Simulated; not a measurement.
# Ionisation of Zn⁺: one atom, several choices of relativity

Aim: the ionisation energy of Zn⁺ ([Ar] 3d10 4s1) to Zn²⁺ ([Ar] 3d10) for each choice of relativity, and which comes nearest the tabulated value.

The numbers are computed with a radial shooting solver on a logarithmic mesh, Libxc functionals (Kohn-Sham, BLYP, spin-unpolarised, spherical densities), except any that are marked as measured or tabulated.

2 further runs of the same task are left out: 2 set aside as unsound or not needed.

## Step 1: Starting point

* element: zinc (Z = 30)
* charge: +1
* electrons: 29
* configuration: [Ar] 3d10 4s1
* ion: Zn²⁺, [Ar] 3d10
* choices: non-relativistic; scalar-relativistic; Dirac, 2j+1 shares; scalar-relativistic, finite nucleus; Dirac, 2j+1 shares, finite nucleus; Dirac, c × 1.25; Dirac, c × 100; Dirac, c × 1.5

Outer shells as boxes (Hund's rule):

Zn⁺
```
[Ar] core
3d [↑↓][↑↓][↑↓][↑↓][↑↓]
4s [↑ ]
```

Zn²⁺
```
[Ar] core
3d [↑↓][↑↓][↑↓][↑↓][↑↓]
```

## Step 2: non-relativistic: Zn⁺

Settings of this run:

```text
Z 30
configuration [Ar] 3d10 4s1 4p0 5s0
relativity non-relativistic
functional b88,lyp
spin unpolarised
nucleus point
```

## Step 3: non-relativistic: Zn²⁺

Settings of this run:

```text
Z 30
configuration [Ar] 3d10
relativity non-relativistic
functional b88,lyp
spin unpolarised
nucleus point
```

## Step 4: scalar-relativistic: Zn⁺

Settings of this run:

```text
Z 30
configuration [Ar] 3d10 4s1 4p0 5s0
relativity scalar-relativistic
functional b88,lyp
spin unpolarised
nucleus point
c 137.035999084
```

## Step 5: scalar-relativistic: Zn²⁺

Settings of this run:

```text
Z 30
configuration [Ar] 3d10
relativity scalar-relativistic
functional b88,lyp
spin unpolarised
nucleus point
c 137.035999084
```

## Step 6: Dirac, 2j+1 shares: Zn⁺

Settings of this run:

```text
Z 30
configuration [Ar] 3d10 4s1 4p0 5s0
relativity Dirac
functional b88,lyp
spin unpolarised
j_filling average
nucleus point
c 137.035999084
```

## Step 7: Dirac, 2j+1 shares: Zn²⁺

Settings, as their differences from step 6:

```diff
@@ -1,3 +1,3 @@
 Z 30
-configuration [Ar] 3d10 4s1 4p0 5s0
+configuration [Ar] 3d10
 relativity Dirac
```

## Step 8: scalar-relativistic, finite nucleus: Zn⁺

Settings of this run:

```text
Z 30
configuration [Ar] 3d10 4s1 4p0 5s0
relativity scalar-relativistic
functional b88,lyp
spin unpolarised
nucleus finite rms 3.9283 fm
c 137.035999084
```

## Step 9: scalar-relativistic, finite nucleus: Zn²⁺

Settings of this run:

```text
Z 30
configuration [Ar] 3d10
relativity scalar-relativistic
functional b88,lyp
spin unpolarised
nucleus finite rms 3.9283 fm
c 137.035999084
```

## Step 10: Dirac, 2j+1 shares, finite nucleus: Zn⁺

Settings of this run:

```text
Z 30
configuration [Ar] 3d10 4s1 4p0 5s0
relativity Dirac
functional b88,lyp
spin unpolarised
j_filling average
nucleus finite rms 3.9283 fm
c 137.035999084
```

## Step 11: Dirac, 2j+1 shares, finite nucleus: Zn²⁺

Settings, as their differences from step 10:

```diff
@@ -1,3 +1,3 @@
 Z 30
-configuration [Ar] 3d10 4s1 4p0 5s0
+configuration [Ar] 3d10
 relativity Dirac
```

## Step 12: Dirac, c × 1.25: Zn⁺

Settings of this run:

```text
Z 30
configuration [Ar] 3d10 4s1 4p0 5s0
relativity Dirac
functional b88,lyp
spin unpolarised
j_filling average
nucleus point
c 171.295
```

## Step 13: Dirac, c × 1.25: Zn²⁺

Settings of this run:

```text
Z 30
configuration [Ar] 3d10
relativity Dirac
functional b88,lyp
spin unpolarised
j_filling average
nucleus point
c 171.295
```

## Step 14: Dirac, c × 100: Zn⁺

Settings of this run:

```text
Z 30
configuration [Ar] 3d10 4s1 4p0 5s0
relativity Dirac
functional b88,lyp
spin unpolarised
j_filling average
nucleus point
c 13703.59991
```

## Step 15: Dirac, c × 100: Zn²⁺

Settings, as their differences from step 14:

```diff
@@ -1,3 +1,3 @@
 Z 30
-configuration [Ar] 3d10 4s1 4p0 5s0
+configuration [Ar] 3d10
 relativity Dirac
```

## Step 16: Dirac, c × 1.5: Zn⁺

Settings of this run:

```text
Z 30
configuration [Ar] 3d10 4s1 4p0 5s0
relativity Dirac
functional b88,lyp
spin unpolarised
j_filling average
nucleus point
c 205.554
```

## Step 17: Dirac, c × 1.5: Zn²⁺

Settings of this run:

```text
Z 30
configuration [Ar] 3d10
relativity Dirac
functional b88,lyp
spin unpolarised
j_filling average
nucleus point
c 205.554
```

**Question.** What will these runs give? Wanted: for each run, relativity; E(Zn⁺); Δ-SCF; −ε(HOMO); <r> HOMO; error.

As calculated:

```csv
relativity,E(Zn⁺) (hartree),Δ-SCF (eV),−ε(HOMO) (eV),<r> HOMO (bohr),error (eV)
non-relativistic,-1779.19225,18.298,13.836,2.438,+0.33
scalar-relativistic,-1796.02812,18.657,14.127,2.399,+0.69
"Dirac, 2j+1 shares",-1796.09361,18.657,14.126,2.399,+0.69
"scalar-relativistic, finite nucleus",-1796.01932,18.656,14.127,2.399,+0.69
"Dirac, 2j+1 shares, finite nucleus",-1796.08480,18.657,14.126,2.399,+0.69
"Dirac, c × 1.25",-1789.91643,18.525,14.019,2.413,+0.56
"Dirac, c × 100",-1779.19390,18.298,13.836,2.438,+0.33
"Dirac, c × 1.5",-1786.60522,18.454,13.962,2.421,+0.49
```

The NIST Atomic Spectra Database lists 17.964 eV (measured). Nearest is non-relativistic (+0.33 eV off), farthest Dirac, 2j+1 shares (+0.69 eV). A non-relativistic run comes nearest only by cancelling errors. Runs with a scaled speed of light are not ranked. The ionisation energies span 0.36 eV, the total energies of Zn⁺ 460 eV (scaled speeds of light included): most of the change in the total cancels in the difference. From the non-relativistic level to Dirac, 2j+1 shares, finite nucleus the 1s level goes from -9417.4 to -9535.5 eV and the ionisation energy moves by +0.36 eV. Levels marked c × scale the speed of light and are no model of nature. Spin polarisation and multiplet splitting of open shells are left out at every level.

**Sources of the measured values.**

From NIST Atomic Spectra Database: ionisation energy of Zn⁺ 17.9644 eV.

Cost: 16 timed runs behind this took 0.05 to 0.09 s of wall time each (median 0.07 s), on one thread (processor not recorded).
